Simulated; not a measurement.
# LiPt: stress in a strained cell, part 2 of 2

Aim: deform LiPt (zz strain of +2 %) and compute stress, forces and field gradients with LAPW, PAW and all-electron datasets made for the crystal.

DFT PBEsol; a database cell (COD). «Crystal datasets» are all-electron PAW datasets made for this crystal. Earlier steps stand in the parts before.

## (5) Datasets made for this crystal

input.yaml reads:

```yaml
crystal:
  lattice:
    - [2.7280011685, 0.0, 0.0]
    - [-1.3640005842, 2.3625183135, 0.0]
    - [0.0, 0.0, 4.31052]
  atoms:
    - { symbol: Li, position: [0.0, 0.0, 0.5] }
    - { symbol: Pt, position: [0.6666666667, 0.3333333333, 0.0] }
kpoints:
  mp_grid: { grid: [17, 17, 10] }
scf:
  occupations: { method: fermi_dirac, width: 0.03 }
hamiltonian:
  xc: pbesol
  pseudopotentials: { kind: all_electron, datasets: crystal }
output:
  forces: true
  stress: true
  eigenvalues: true
  efg: { contact_densities: true }
```

Started as:

```sh
> dft run input.yaml --threads 1 --pin off --max-ram 3072MiB --backend cpu --events-out ev --progress --plain --runs-dir out
```

The log of the run:

```text
hamiltonian.pseudopotentials.datasets: crystal makes datasets for this crystal and solves the spheres of its atoms anew in each pass: cutoff 260.0 eV, the density's 1040.0 eV; for an error of 0.50 meV an atom under PBE, 1.0 meV for the cell; an energy difference from a run of another recipe may be off by several times the error for the cell, under r2SCAN by more, where some 0.1 meV an atom stays at smaller errors; Li in spheres of 1.302 Å, 3 of its electrons in bands; Pt in spheres of 1.360 Å, 18 of its electrons in bands
Pt: output.efg is read without spin–orbit coupling, which moves field gradients at and beside such atoms by some per cent and up to a factor of two; PAW files take it under magnetization.noncollinear and magnetization.spin_orbit
Engine: dft
Pseudopotentials: kind: all_electron
Pseudopotential: Li, paw, valence charge 3, recommended cutoff 260 eV (normal), Koelling and Harmon's equation, gaussian nucleus
Pseudopotential: Pt, paw, valence charge 18, recommended cutoff 260 eV (normal), Koelling and Harmon's equation, gaussian nucleus
Functional definition: PBEsol
  exchange = pbesol_x
  correlation = pbesol_c
Crystal: 2 atoms, lattice volume = 27.781 Å³
Basis set: ecut = 260 eV, 263 PW (Γ), exchange–correlation on 30×30×48 points (8 copies of the dense FFT grid, shifted against one another)
Bands: 15, of which v1, the nominal top of the filled ones, is band 11 counted from 1 (10 counted from 0)
Symmetry: 12 space group operations
Space group: P-6m2 (ITA 187), of the structure as read, at distance tolerance 3.0e-5 Å
k-points: 198 of 2890 (time reversal used)
Non-local potential: Li, projectors of the file, l = 0: 3, l = 1: 1
Non-local potential: Pt, projectors of the file, l = 0: 2, l = 1: 2, l = 2: 2
PAW form: soft (Blöchl's): semilocal exchange-correlation on the pseudo side does not see the compensation charge
PAW one-centre angular grid: Li, 110 points (default); XC on its mesh's 2103 points in the sphere
PAW one-centre angular grid: Pt, 590 points (default); XC on its mesh's 1813 points in the sphere
Initial density: superposition of atomic densities (neutral atoms: chi_scale 0, normalization atom)
Initial wavefunctions: pseudopotential atomic-orbital guess
Functional: x = pbesol(κ = 0.804, μ = 0.12345679012345678), c = pbesol(β = 0.046)
iter 1 solved again at ethr=2.80e-2 eV; its pass at ethr=1.00e-1 eV (dr2=5.88e0 eV) is discarded
SCF iter   1: F=—  HF=-501023.207422 eV  |F-HF|=—  |Δ(HF+E_count)|=         —  Δρ=1.30e-1  dr2=6.06e0  ethr=2.80e-2  ⟨swp⟩=2.1  Hψ=15981  notcnv=0
preconditioner: auto → none  [metal: Δε(μ)=0.020 eV  Ē_g=10.099 eV  σ=0.030 eV  W_gap=0.17  n_scr=2 (ndim 8)  ℏωp=23.4 eV  f_vac=0.000  D(μ)=1.44/eV (n_scr^D=22)  sad-step TF]
SCF iter   2: F=—  HF=-501022.428481 eV  |F-HF|=—  |Δ(HF+E_count)|=   7.79e-1  Δρ=4.74e-2  dr2=7.92e-1  ethr=2.80e-2  ⟨swp⟩=2.0  Hψ=5949  notcnv=0  defer=2
SCF iter   3: F=—  HF=-501022.222751 eV  |F-HF|=—  |Δ(HF+E_count)|=   2.06e-1  Δρ=2.00e-2  dr2=1.16e-1  ethr=3.77e-3  ⟨swp⟩=3.2  Hψ=7249  notcnv=0  defer=5
SCF iter   4: F=—  HF=-501022.290193 eV  |F-HF|=—  |Δ(HF+E_count)|=   6.74e-2  Δρ=1.38e-2  dr2=7.82e-2  ethr=5.54e-4  ⟨swp⟩=2.3  Hψ=7361  notcnv=0  defer=17
iter 5 solved again at ethr=7.67e-6 eV; its pass at ethr=3.72e-4 eV (dr2=1.61e-3 eV) is discarded
SCF iter   5: F=—  HF=-501022.290399 eV  |F-HF|=—  |Δ(HF+E_count)|=   2.06e-4  Δρ=1.55e-3  dr2=1.60e-3  ethr=7.67e-6  ⟨swp⟩=2.4  Hψ=13270  notcnv=0  defer=6
SCF iter   6: F=—  HF=-501022.290275 eV  |F-HF|=—  |Δ(HF+E_count)|=   1.24e-4  Δρ=1.40e-3  dr2=7.39e-4  ethr=7.60e-6  ⟨swp⟩=3.0  Hψ=6289  notcnv=0  defer=4
SCF iter   7: F=—  HF=-501022.290176 eV  |F-HF|=—  |Δ(HF+E_count)|=   9.92e-5  Δρ=2.12e-4  dr2=3.03e-5  ethr=3.52e-6  ⟨swp⟩=2.5  Hψ=5254  notcnv=0  defer=2
SCF iter   8: F=—  HF=-501022.290163 eV  |F-HF|=—  |Δ(HF+E_count)|=   1.32e-5  Δρ=7.92e-5  dr2=3.04e-6  ethr=1.44e-7  ⟨swp⟩=2.1  Hψ=5113  notcnv=0  defer=2
SCF iter   9: F=—  HF=-501022.290162 eV  |F-HF|=—  |Δ(HF+E_count)|=   2.72e-7  Δρ=2.87e-5  dr2=5.05e-7  ethr=1.45e-8  ⟨swp⟩=2.1  Hψ=5119  notcnv=0  defer=2
SCF iter  10: F=—  HF=-501022.290162 eV  |F-HF|=—  |Δ(HF+E_count)|=   7.45e-8  Δρ=1.05e-5  dr2=6.29e-8  ethr=2.40e-9  ⟨swp⟩=2.1  Hψ=5105  notcnv=0  defer=1
SCF iter  11: F=—  HF=-501022.290162 eV  |F-HF|=—  |Δ(HF+E_count)|=   1.05e-8  Δρ=7.91e-6  dr2=1.99e-8  ethr=3.00e-10  ⟨swp⟩=2.2  Hψ=5132  notcnv=0
SCF iter  12: F=—  HF=-501022.290196 eV  |F-HF|=—  |Δ(HF+E_count)|=   3.36e-5  Δρ=1.63e-5  dr2=1.19e-8  ethr=9.47e-11  ⟨swp⟩=4.0  Hψ=7566  notcnv=0
SCF iter  13: F=—  HF=-501022.290196 eV  |F-HF|=—  |Δ(HF+E_count)|=   3.90e-8  Δρ=1.26e-5  dr2=5.19e-8  ethr=5.69e-11  ⟨swp⟩=3.0  Hψ=6346  notcnv=0  defer=1
SCF iter  14: F=-501022.290196 eV  HF=-501022.290196 eV  |F-HF|=7.45e-9  |Δ(HF+E_count)|=   7.22e-9  Δρ=4.64e-6  dr2=8.96e-9  ethr=5.69e-11  ⟨swp⟩=2.4  Hψ=5188  notcnv=0
SCF 1 converged in 14 iterations: F = -501022.290195 eV  dr2 = 8.96e-9
  Residual-converged pass: ⟨swp⟩=2.1  Hψ=4227  notcnv=0  max |occ|·‖R‖ = 5.3e-6 eV (tolerance 5.3e-6 eV)  dr2=9.00e-9  dr2_onsite=5.18e-9  max |Δocc| = 2.5e-11
SCF converged after 14 iterations
Free energy (F): -501022.290195 eV
Harris-Foulkes:  -501022.290195 eV  (|F-HF|=7.45e-9)
Internal energy: -501022.288361 eV  (E = F + TS)
E sigma→0 (E₀):  -501022.289278 eV
Entropy (-TS):   -0.001834 eV (-0.917 meV/atom)
Past the cutoff: the bands carry plane waves up to 1.75 times it, of which those up to 1.5 times it add -0.000606 eV an atom, each by itself; the spheres take 0.000342 eV an atom off the energy for waves past 1.75 times it
By the cutoff:   a pressure is off by up to 0.009 GPa (1.2 times the spheres' own share and the shells' term, over an atom's volume, and 0.004 GPa: a bound that held against runs at twice the plane waves)
Past the cutoffs: a stress includes 0.0007 GPa for waves and charges beyond them, in addition to the slope of what the spheres take
In the spheres:  the bands' charges fall short by 4.5e-6 e at most (sound up to 1e-3)
Fermi energy:    16.694312 eV
--- Per-component energies (eV) ---
  The terms above E_closure are by the made datasets' own strengths, without shells solved beside the bands.
--- Forces (eV/Å), atoms counted from 1 ---
  atom   1  Li    -0.00000000     0.00000000     0.00000000
  atom   2  Pt     0.00000000    -0.00000000     0.00000000
  max |Σ_I F_I| component: 2.20e-17 eV/Å
--- Stress (GPa, compression-positive) ---
       -2.791983       0.000000       0.000000
       -0.000000      -2.791983       0.000000
        0.000000       0.000000      -3.910463
  P = ⅓ Tr σ = -3.1648 GPa (-31.648 kbar)
--- PAW observables at the nuclei: V_zz in 10²¹ V/m², potentials from the cell's mean, atoms counted from 1 ---
  atom   1  Li V_zz =    -0.227586   η = 0.0000   by run symmetry: allowed
            electrostatic potential = -177.292470 V   contact ρ = 93.270439 e/Å³
  atom   2  Pt V_zz =   +20.104022   η = 0.0000   by run symmetry: allowed
            electrostatic potential = -16114.259432 V   contact ρ = 12062308.085747 e/Å³
--- Band table (eV; the first three rows and the last of 198) ---
  k-point 0: bands = ["-81.7523", "-35.7948", "-35.7948", "-35.7741", "-28.5281", "8.2608", "11.8603", "13.2630", "13.2630", "15.6968", "15.6968", "16.6176", "23.2633"]
  k-point 1: bands = ["-81.7523", "-35.7948", "-35.7948", "-35.7743", "-28.5278", "8.2787", "11.9123", "13.2640", "13.2640", "15.6924", "15.6924", "16.3611", "23.6263"]
  k-point 2: bands = ["-81.7523", "-35.7948", "-35.7948", "-35.7748", "-28.5270", "8.3255", "12.0720", "13.2666", "13.2666", "15.6806", "15.6806", "15.7327", "24.5699"]
  k-point 197: bands = ["-81.7206", "-36.1233", "-36.0702", "-35.7115", "-28.4753", "12.5302", "12.5474", "13.1024", "13.2808", "14.6569", "19.2075", "21.7274", "22.3102"]
```

It took 21 s on 1 thread of Intel Xeon 6975P-C (Granite Rapids), shared host; peak memory 0.8 GiB.

This run gives: pressure -3.16 GPa; no gap; Vzz Li1 -0.23 (η = 0.00), Pt2 20.10 (η = 0.00) (10²¹ V/m²).

## (6) Side by side

Stress (GPa, compression positive):

| method | xx | yy | zz | yz | xz | xy |
| --- | --- | --- | --- | --- | --- | --- |
| LAPW | -2.80 | -2.80 | -3.91 | 0.00 | 0.00 | 0.00 |
| PAW | -2.76 | -2.76 | -3.90 | 0.00 | 0.00 | 0.00 |
| crystal datasets | -2.79 | -2.79 | -3.91 | 0.00 | 0.00 | 0.00 |

```
          method  pressure (GPa)  Vzz Li1 (10²¹ V/m²)  Vzz Pt2 (10²¹ V/m²)  SCF cycles, all passes
            LAPW           -3.17                    –                    –                       7
             PAW           -3.14                -0.25                19.47                       6
crystal datasets           -3.16                -0.23                20.10                      14
```

## (7) Outcome

What follows sums up all 2 parts.

```
                                 quantity                                              value
                                 pressure  LAPW -3.17, PAW -3.14, crystal datasets -3.16 GPa
largest shear or deviatoric stress (LAPW)                                           0.74 GPa
```

The largest part of the stress beyond the pressure is 0.74 GPa in size, in the zz component; the atoms are carried along and not relaxed. No run of the undeformed cell stands beside it, so the pressure holds what the given cell had before the change. PAW: stress within 0.04 GPa of LAPW. Crystal datasets: stress within 0.01 GPa of LAPW. Spin-orbit coupling is left out, though the cell holds Pt; in elements this heavy it can shift bands and gaps by tenths of an eV.
